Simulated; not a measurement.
# Co3Ge2: energy against volume, part 2 of 4

Aim, for Co3Ge2: follow energy and moments against volume.

DFT r2SCAN, scalar-relativistic, plane waves, PAW. Earlier steps stand in the parts before.

### Step 4. V/V0 = 0.86, start: ferromagnetic

Input file input.yaml:

```yaml
crystal:
  lattice:
    - [3.7110604284, 0.0, 0.0]
    - [-1.8555302142, 3.213872606, 0.0]
    - [0.0, 0.0, 4.6029923637]
  atoms:
    - { symbol: Co, position: [0.6666666667, 0.3333333333, 0.24226979], spin: 3.0 }
    - { symbol: Co, position: [0.6666666667, 0.3333333333, 0.75773021], spin: 3.0 }
    - { symbol: Co, position: [0.0, 0.0, 0.5], spin: 3.0 }
    - { symbol: Ge, position: [0.0, 0.0, 0.0] }
    - { symbol: Ge, position: [0.3333333333, 0.6666666667, 0.5] }
basis:
  ecutwfc: 500
kpoints:
  mp_grid: { grid: [12, 12, 8] }
hamiltonian:
  xc: r2scan
scf:
  occupations: { method: gaussian, width: 0.1 }
  lower_state_search: "off"
output:
  forces: true
  stress: true
  eigenvalues: true
  populations: true
magnetization:
  spin_polarized: true
```

Launch:

```
dft run input.yaml --threads 1 --pin off --max-ram 2560MiB --backend cpu --events-out ev --progress --plain --runs-dir out
```

Log:

```text
Warning: RAYON_NUM_THREADS=1 ignored (pool sized by the plan → 1); use --threads N
Engine: dft, x86_64-unknown-linux-gnu
Pseudopotentials: kind: paw
Pseudopotential: Co, paw, valence charge 17, recommended cutoff 500 eV (meta_gga), Co.paw
Pseudopotential: Ge, paw, valence charge 14, recommended cutoff 500 eV (meta_gga), Ge.paw
Functional definition: r2SCAN
  parameter k0 = 0.174
  parameter k1 = 0.065
  parameter a1 = 4.9479
  exchange = r2scan_x(k0 = k0, k1 = k1, a1 = a1)
  correlation = r2scan_c
Crystal: 5 atoms, lattice volume = 54.899 Å³
Basis set: ecut = 500 eV, 1397 PW (Γ), exchange–correlation on 120×120×144 points (64 copies of the dense FFT grid, shifted against one another)
Bands: 53, of which v1, the nominal top of the filled ones, is band 40 counted from 1 (39 counted from 0)
Symmetry: 12 space group operations
Space group: P-6m2 (ITA 187), of the structure as read, at distance tolerance 3.8e-5 Å
Magnetic group: BNS 187.209 (UNI 1439), of the structure as read, at distance tolerance 3.8e-5 Å
k-points: 95 of 1152 (time reversal used)
Non-local potential: Co, projectors of the file, l = 0: 3, l = 1: 2, l = 2: 3, l = 3: 1
Non-local potential: Ge, projectors of the file, l = 0: 2, l = 1: 2, l = 2: 3, l = 3: 1
PAW form: soft (Blöchl's): semilocal exchange-correlation on the pseudo side does not see the compensation charge
PAW frozen core: Co, regenerated for the run's functional (the file was generated under x = pbe(κ = 0.804, μ = 0.2195149727645171), c = pbe(β = 0.06672455060314922))
PAW frozen core: Ge, regenerated for the run's functional (the file was generated under x = pbe(κ = 0.804, μ = 0.2195149727645171), c = pbe(β = 0.06672455060314922))
PAW one-centre angular grid: Co, 590 points (default); XC on 160 Gauss nodes
PAW one-centre angular grid: Ge, 590 points (default); XC on 160 Gauss nodes
Initial density: superposition of atomic densities (chi_scale 0.1, normalization cell)
Starting moments: Σ|m| = 9 μB on 3 of 5 sites
Initial wavefunctions: pseudopotential atomic-orbital guess
Functional: x = r2scan, c = r2scan; τ floored in thin density (d = 2e-4 eV/Å³)
SCF iter   1: F=-23995.123293 eV  HF=-23997.753174 eV  |F-HF|=2.63e0  |Δ(HF+E_count)|=         —  Δρ=1.67e-1 (↑1.02e-1 ↓1.67e-1)  dr2=6.10e0  dr2_τ=1.72e-1  dr2_m=8.62e0  M=4.249 μB ∫|m|=5.086 μB  β_m=0.30  ethr=3.10e-3  ⟨swp⟩=6.4  Hψ=37621  notcnv=0  defer=26
preconditioner: auto → Kerker (q_TF=auto, 2.899 Å⁻¹)  [metal: Δε(μ)=0.003 eV  Ē_g=19.164 eV  σ=0.100 eV  W_gap=0.02  n_scr=22 (ndim 8)  ℏωp=37.2 eV  f_vac=0.000  D(μ)=5.66/eV (n_scr^D=72)]
spin=Collinear: Kerker preconditioning applied to the charge; magnetization (m = ρ↑ − ρ↓) channel mixes plain (no charge-response kernel on spin).
SCF iter   2: F=-23997.776963 eV  HF=-23997.529722 eV  |F-HF|=2.47e-1  |Δ(HF+E_count)|=   2.23e-1  Δρ=1.30e-1 (↑1.23e-1 ↓1.30e-1)  dr2=2.24e0  dr2_τ=2.92e-1  dr2_m=7.60e0  M=4.401 μB ∫|m|=5.253 μB  β_m=0.61  ethr=3.10e-3  ⟨swp⟩=2.8  Hψ=15955  notcnv=0  defer=1132
Mixer restart at iter 2: flushing history
spin-set hold released at iteration 2 (the charge has settled, or the pull on large starting moments outlasts its swing): the magnetisation degrees of freedom join the quasi-Newton model from the next iteration; the mixer history was flushed
SCF iter   3: F=-23997.473249 eV  HF=-23998.505405 eV  |F-HF|=1.03e0  |Δ(HF+E_count)|=   9.76e-1  Δρ=8.09e-2 (↑5.66e-2 ↓8.09e-2)  dr2=2.62e0  dr2_τ=6.57e-2  dr2_m=2.03e0  M=4.076 μB ∫|m|=5.019 μB  β_m=0.89  ethr=2.83e-3  ⟨swp⟩=2.4  Hψ=13463  notcnv=0  defer=1132  κ⁻¹=1.0e0(r=1)
SCF iter   4: F=-23998.369269 eV  HF=-23998.590430 eV  |F-HF|=2.21e-1  |Δ(HF+E_count)|=   8.50e-2  Δρ=4.12e-2 (↑2.37e-2 ↓4.12e-2)  dr2=1.52e0  dr2_τ=6.74e-3  dr2_m=2.53e-1  M=3.721 μB ∫|m|=4.710 μB  β_m=1.20  ethr=2.83e-3  ⟨swp⟩=2.0  Hψ=13389  notcnv=0  defer=1138  κ⁻¹=3.8e-1(r=2)
SCF iter   5: F=-23998.964779 eV  HF=-23998.906909 eV  |F-HF|=5.79e-2  |Δ(HF+E_count)|=   3.16e-1  Δρ=1.75e-2 (↑1.54e-2 ↓1.75e-2)  dr2=7.18e-1  dr2_τ=9.64e-4  dr2_m=5.83e-2  M=3.431 μB ∫|m|=4.381 μB  β_m=1.20  ethr=1.92e-3  ⟨swp⟩=2.0  Hψ=11377  notcnv=0  defer=1138  κ⁻¹=6.1e-3(r=3)
SCF iter   6: F=-23999.404232 eV  HF=-23999.405278 eV  |F-HF|=1.05e-3  |Δ(HF+E_count)|=   4.98e-1  Δρ=1.30e-2 (↑1.30e-2 ↓6.39e-3)  dr2=1.05e-1  dr2_τ=1.27e-3  dr2_m=1.99e-2  M=2.515 μB ∫|m|=3.146 μB  β_m=1.20  ethr=9.08e-4  ⟨swp⟩=2.7  Hψ=19803  notcnv=0  defer=1145  κ⁻¹=6.3e-4(r=4)
SCF iter   7: F=-23999.445092 eV  HF=-23999.431104 eV  |F-HF|=1.40e-2  |Δ(HF+E_count)|=   2.58e-2  Δρ=6.10e-3 (↑6.10e-3 ↓5.95e-3)  dr2=4.23e-2  dr2_τ=5.34e-4  dr2_m=5.00e-3  M=2.393 μB ∫|m|=2.950 μB  β_m=1.20  ethr=1.33e-4  ⟨swp⟩=2.1  Hψ=14517  notcnv=0  defer=1151  κ⁻¹=6.2e-4(r=5)
SCF iter   8: F=-23999.451202 eV  HF=-23999.451798 eV  |F-HF|=5.96e-4  |Δ(HF+E_count)|=   2.07e-2  Δρ=5.63e-3 (↑3.37e-3 ↓5.63e-3)  dr2=2.87e-2  dr2_τ=1.66e-4  dr2_m=2.22e-3  M=2.280 μB ∫|m|=2.790 μB  β_m=1.20  ethr=5.35e-5  ⟨swp⟩=2.0  Hψ=13157  notcnv=0  defer=1151  κ⁻¹=2.3e-4(r=6)
SCF iter   9: F=-23999.456696 eV  HF=-23999.463622 eV  |F-HF|=6.93e-3  |Δ(HF+E_count)|=   1.18e-2  Δρ=3.49e-3 (↑3.49e-3 ↓3.04e-3)  dr2=1.34e-2  dr2_τ=1.10e-4  dr2_m=9.06e-4  M=2.251 μB ∫|m|=2.756 μB  β_m=1.20  ethr=3.63e-5  ⟨swp⟩=2.0  Hψ=18507  notcnv=0  defer=1151  κ⁻¹=5.3e-5(r=7)
SCF iter  10: F=-23999.462401 eV  HF=-23999.462594 eV  |F-HF|=1.93e-4  |Δ(HF+E_count)|=   1.03e-3  Δρ=3.04e-3 (↑1.45e-3 ↓3.04e-3)  dr2=6.29e-3  dr2_τ=4.50e-5  dr2_m=5.36e-4  M=2.245 μB ∫|m|=2.752 μB  β_m=1.20  ethr=1.69e-5  ⟨swp⟩=1.1  Hψ=9995  notcnv=0  defer=1151  κ⁻¹=4.4e-5(r=8)
SCF iter  11: F=-23999.466065 eV  HF=-23999.465069 eV  |F-HF|=9.96e-4  |Δ(HF+E_count)|=   2.47e-3  Δρ=1.36e-3 (↑6.10e-4 ↓1.36e-3)  dr2=1.06e-3  dr2_τ=1.07e-5  dr2_m=1.26e-4  M=2.233 μB ∫|m|=2.733 μB  β_m=1.20  ethr=7.96e-6  ⟨swp⟩=2.0  Hψ=17362  notcnv=0  defer=1151  κ⁻¹=1.8e-5(r=8)
SCF iter  12: F=-23999.466491 eV  HF=-23999.465994 eV  |F-HF|=4.97e-4  |Δ(HF+E_count)|=   9.25e-4  Δρ=7.39e-4 (↑4.72e-4 ↓7.39e-4)  dr2=4.04e-4  dr2_τ=4.56e-6  dr2_m=1.54e-5  M=2.227 μB ∫|m|=2.725 μB  β_m=1.20  ethr=1.34e-6  ⟨swp⟩=2.0  Hψ=17061  notcnv=0  defer=1151  κ⁻¹=3.2e-5(r=8)
SCF iter  13: F=-23999.466518 eV  HF=-23999.466511 eV  |F-HF|=7.92e-6  |Δ(HF+E_count)|=   5.17e-4  Δρ=5.34e-4 (↑4.26e-4 ↓5.34e-4)  dr2=3.61e-4  dr2_τ=1.75e-6  dr2_m=5.44e-6  M=2.233 μB ∫|m|=2.734 μB  β_m=1.20  ethr=5.11e-7  ⟨swp⟩=2.0  Hψ=14820  notcnv=0  defer=1151  κ⁻¹=3.4e-5(r=8)
SCF iter  14: F=-23999.466749 eV  HF=-23999.466735 eV  |F-HF|=1.41e-5  |Δ(HF+E_count)|=   2.24e-4  Δρ=3.99e-4 (↑1.73e-4 ↓3.99e-4)  dr2=1.36e-4  dr2_τ=5.60e-7  dr2_m=7.82e-6  M=2.240 μB ∫|m|=2.743 μB  β_m=1.20  ethr=4.57e-7  ⟨swp⟩=2.0  Hψ=12088  notcnv=0  defer=1151  κ⁻¹=8.2e-5(r=8)
SCF iter  15: F=-23999.466843 eV  HF=-23999.466811 eV  |F-HF|=3.26e-5  |Δ(HF+E_count)|=   7.56e-5  Δρ=2.39e-4 (↑9.19e-5 ↓2.39e-4)  dr2=3.29e-5  dr2_τ=2.41e-7  dr2_m=7.21e-6  M=2.243 μB ∫|m|=2.749 μB  β_m=1.20  ethr=1.72e-7  ⟨swp⟩=1.6  Hψ=10824  notcnv=0  defer=1151  κ⁻¹=3.2e-5(r=8)
SCF iter  16: F=-23999.466881 eV  HF=-23999.466889 eV  |F-HF|=8.38e-6  |Δ(HF+E_count)|=   7.87e-5  Δρ=1.64e-4 (↑1.64e-4 ↓1.21e-4)  dr2=2.78e-5  dr2_τ=1.29e-7  dr2_m=9.80e-7  M=2.251 μB ∫|m|=2.760 μB  β_m=1.20  ethr=4.16e-8  ⟨swp⟩=2.1  Hψ=16642  notcnv=0  defer=1151  κ⁻¹=6.4e-5(r=8)
SCF iter  17: F=-23999.466897 eV  HF=-23999.466892 eV  |F-HF|=4.85e-6  |Δ(HF+E_count)|=   2.78e-6  Δρ=7.88e-5 (↑7.88e-5 ↓3.30e-5)  dr2=2.44e-6  dr2_τ=4.00e-8  dr2_m=7.20e-7  M=2.250 μB ∫|m|=2.758 μB  β_m=1.20  ethr=3.51e-8  ⟨swp⟩=2.0  Hψ=16287  notcnv=0  defer=1151  κ⁻¹=2.9e-5(r=8)
SCF iter  18: F=-23999.466903 eV  HF=-23999.466901 eV  |F-HF|=1.52e-6  |Δ(HF+E_count)|=   9.32e-6  Δρ=3.73e-5 (↑2.58e-5 ↓3.73e-5)  dr2=4.08e-7  dr2_τ=1.08e-8  dr2_m=2.60e-7  M=2.252 μB ∫|m|=2.760 μB  β_m=1.20  ethr=3.09e-9  ⟨swp⟩=2.1  Hψ=15962  notcnv=0  defer=1151  κ⁻¹=3.4e-5(r=8)
SCF iter  19: F=-23999.466904 eV  HF=-23999.466904 eV  |F-HF|=5.44e-7  |Δ(HF+E_count)|=   2.33e-6  Δρ=2.68e-5 (↑1.76e-5 ↓2.68e-5)  dr2=2.33e-7  dr2_τ=1.01e-8  dr2_m=6.43e-8  M=2.252 μB ∫|m|=2.762 μB  β_m=1.20  ethr=5.17e-10  ⟨swp⟩=2.7  Hψ=17021  notcnv=0  defer=1151  κ⁻¹=1.3e-5(r=8)
SCF iter  20: F=-23999.466905 eV  HF=-23999.466905 eV  |F-HF|=1.18e-7  |Δ(HF+E_count)|=   8.60e-7  Δρ=1.23e-5 (↑9.03e-6 ↓1.23e-5)  dr2=8.00e-8  dr2_τ=1.34e-9  dr2_m=1.88e-8  M=2.252 μB ∫|m|=2.762 μB  β_m=1.20  ethr=1.27e-10  ⟨swp⟩=9.6  Hψ=50901  notcnv=0  κ⁻¹=1.8e-5(r=8)
SCF iter  21: F=-23999.466905 eV  HF=-23999.466905 eV  |F-HF|=5.97e-8  |Δ(HF+E_count)|=   1.05e-7  Δρ=1.04e-5 (↑8.40e-6 ↓1.04e-5)  dr2=7.81e-8  dr2_τ=1.04e-9  dr2_m=3.11e-9  M=2.252 μB ∫|m|=2.762 μB  β_m=1.20  ethr=1.01e-10  ⟨swp⟩=4.6  Hψ=32496  notcnv=0  κ⁻¹=3.0e-5(r=8)
SCF iter  22: F=-23999.466905 eV  HF=-23999.466905 eV  |F-HF|=1.36e-8  |Δ(HF+E_count)|=   9.09e-8  Δρ=5.83e-6 (↑5.43e-6 ↓5.83e-6)  dr2=2.81e-8  dr2_τ=4.40e-10  dr2_m=4.26e-10  M=2.252 μB ∫|m|=2.762 μB  ethr=9.89e-11  ⟨swp⟩=4.9  Hψ=34823  notcnv=0
SCF 1 converged in 22 iterations: F = -23999.466905 eV  dr2 = 2.81e-8
this state was not tested for a lower state beside it, because the mixer in use, unlike msr1, does not test its closes by its own steps (another_mixer; see scf.mixing.algorithm and scf.lower_state_search)
SCF converged after 22 iterations
Magnetization: 2.2523 μB (40.6262 up, 38.3738 down)
Absolute magnetization: 2.7628 μB (∫|ρ↑−ρ↓|, with the PAW one-centre terms)
Spin contamination: 0.0910 ħ² per cell (⟨S²⟩ above its minimum at these occupations)
Per-site moments (μB) at R_I (Å): [(0.9812598242924152, 0.9200119444932924), (0.9812598242924156, 0.9200119444932924), (0.5009787000441597, 0.8838149666463646), (-0.026944677430239983, 0.9493671750131252), (-0.025130257860575524, 0.8838149666463646)]
Free energy (F): -23999.466905 eV
Harris-Foulkes:  -23999.466905 eV  (|F-HF|=1.36e-8)
Internal energy: -23999.454729 eV  (E = F + TS)
E sigma→0 (E₀):  -23999.460817 eV
Entropy (-TS):   -0.012176 eV (-2.435 meV/atom)
Fermi energy:    19.209751 eV
--- Per-component energies (eV) ---
  E_band       = -795.825810
  E_kinetic    = 1615.882648
  E_local      = -12903.313974  (includes V_loc(G=0)·N_el)
  E_nonlocal   = 2227.429802
  E_hartree    = 5627.133732
  E_xc         = -621.334649
  E_vxc        = -841.371894  (∫ρ·V_xc dr)
  E_paw        = -8654.842190  (= ΣΔE_a)
  E_vpaw       = -2201.663193  (= ΣTr[D̂ρ^β])
  E_aug_tail   = 0.000140  (compensation charges beyond the density's cutoff)
  E_vtau       = 52.943319  (kinetic-family band-sum trace: ∫τ·v_τ [+ j·A + Jᵃ·Aᵃ] dr)
  E_ewald      = -11287.353087
  E_core_change = -3.057150  (= ΣΔE_core)
  E_smearing   = -0.012176  (= −TS)
  E_closure    = -0.000000  (closes the sum)
  Σ components = -23999.466905   (vs F -23999.466905, Δ=0.00e0)
--- Forces (eV/Å), atoms counted from 1 ---
  atom   1  Co    -0.00000000     0.00000000    -0.19593016
  atom   2  Co    -0.00000000     0.00000000     0.19593016
  atom   3  Co    -0.00000000     0.00000000     0.00000000
  atom   4  Ge     0.00000000    -0.00000000     0.00000000
  atom   5  Ge     0.00000000     0.00000000     0.00000000
  max |Σ_I F_I| component: 1.57e-16 eV/Å
--- Stress (GPa, compression-positive) ---
       37.968055       0.000000       0.000000
        0.000000      37.968055       0.000000
        0.000000       0.000000      35.761563
  P = ⅓ Tr σ = 37.2326 GPa (372.326 kbar)
--- Band table (eV; the first three rows and the last of 190) ---
  k-point 0 ↑: bands = ["-80.0372", "-79.9831", "-79.6333", "-42.3719", "-41.9743", "-41.7708", "-41.7708", "-41.7002", "-41.7002", "-41.5321", "-41.5321", "-41.5164", "-6.1271", "-6.0893", "-6.0893", "-6.0356", "-6.0356", "-5.8908", "-5.8508", "-5.8508", "-5.8459", "-5.8459", "5.0966", "10.7218", "12.5669", "13.4727", "13.4727", "14.9025", "15.3484", "15.3484", "15.5282", "15.5282", "16.6430", "16.6430", "17.7821", "17.7821", "18.4196", "18.4196", "18.5424", "20.1140", "22.1184", "22.1184", "23.6690", "24.0328", "24.0328", "24.7796", "26.9228", "26.9228", "27.4118", "30.3674", "30.3674", "31.7945", "32.5516"]
  k-point 1 ↑: bands = ["-80.0353", "-79.9850", "-79.6333", "-42.3582", "-41.9882", "-41.7685", "-41.7685", "-41.7031", "-41.7031", "-41.5316", "-41.5316", "-41.5167", "-6.1269", "-6.0889", "-6.0889", "-6.0361", "-6.0361", "-5.8885", "-5.8514", "-5.8514", "-5.8452", "-5.8452", "5.2091", "10.1079", "13.0629", "13.5122", "13.5122", "15.0207", "15.2193", "15.2193", "15.6436", "15.6436", "16.5558", "16.5558", "17.8398", "17.8398", "18.3814", "18.3814", "18.4428", "20.2490", "22.2726", "22.2726", "23.7527", "24.0653", "24.0653", "24.5058", "26.7227", "26.7227", "27.5990", "29.5564", "29.5564", "31.5054", "32.8683"]
  k-point 2 ↑: bands = ["-80.0302", "-79.9902", "-79.6332", "-42.3197", "-42.0271", "-41.7619", "-41.7619", "-41.7110", "-41.7110", "-41.5303", "-41.5303", "-41.5174", "-6.1263", "-6.0876", "-6.0876", "-6.0373", "-6.0373", "-5.8827", "-5.8520", "-5.8520", "-5.8441", "-5.8441", "5.5397", "9.0465", "13.6207", "13.6207", "13.7621", "15.0128", "15.0128", "15.3536", "15.8083", "15.8083", "16.3769", "16.3769", "17.9481", "17.9481", "18.1413", "18.2869", "18.2869", "20.6046", "22.6909", "22.6909", "23.7856", "24.1489", "24.1489", "24.2928", "26.3081", "26.3081", "27.8406", "28.2777", "28.2777", "30.8969", "32.5124"]
  k-point 94 ↓: bands = ["-78.8257", "-78.4556", "-78.4362", "-40.8063", "-40.7991", "-40.6998", "-40.4852", "-40.3487", "-40.3016", "-40.2875", "-40.2846", "-40.2658", "-6.1179", "-6.1033", "-6.1002", "-6.0629", "-6.0518", "-5.8720", "-5.8669", "-5.8640", "-5.8524", "-5.8517", "8.9924", "9.7386", "12.0825", "13.1037", "13.2336", "13.8707", "15.1972", "16.6291", "16.8286", "16.8287", "17.0316", "17.4562", "17.9280", "18.2273", "18.2432", "18.8245", "18.8673", "19.3519", "19.8764", "20.0664", "21.0610", "26.3264", "27.6231", "28.8819", "29.7095", "30.0172", "30.8586", "31.6748", "31.8323", "32.0277", "32.0463"]
--- Löwdin populations: 5 sites ---
  site symbol       q [e]    m [muB]
     0     Co     16.5487     0.9825
     1     Co     16.5487     0.9825
     2     Co     16.6839     0.4942
     3     Ge     14.3772    -0.0593
     4     Ge     14.3140    -0.0728
  spilling = 0.006678 (of n_electrons = 79.000000)
```

It took 2.8 min on 1 thread of Oxide Virtual Turin-like (Zen 5), shared host; peak memory 0.84 GiB.

Result: -4799.8922 eV/atom at zero smearing, pressure 37.23 GPa, largest force 0.196 eV/Å and no gap on the mesh. Site moments in spheres: Co +0.98 (×2), Co +0.50 μB; cell moment 2.25 μB. The log warns that the state wasn't tested for a lower one.

[end of part 2 of 4]
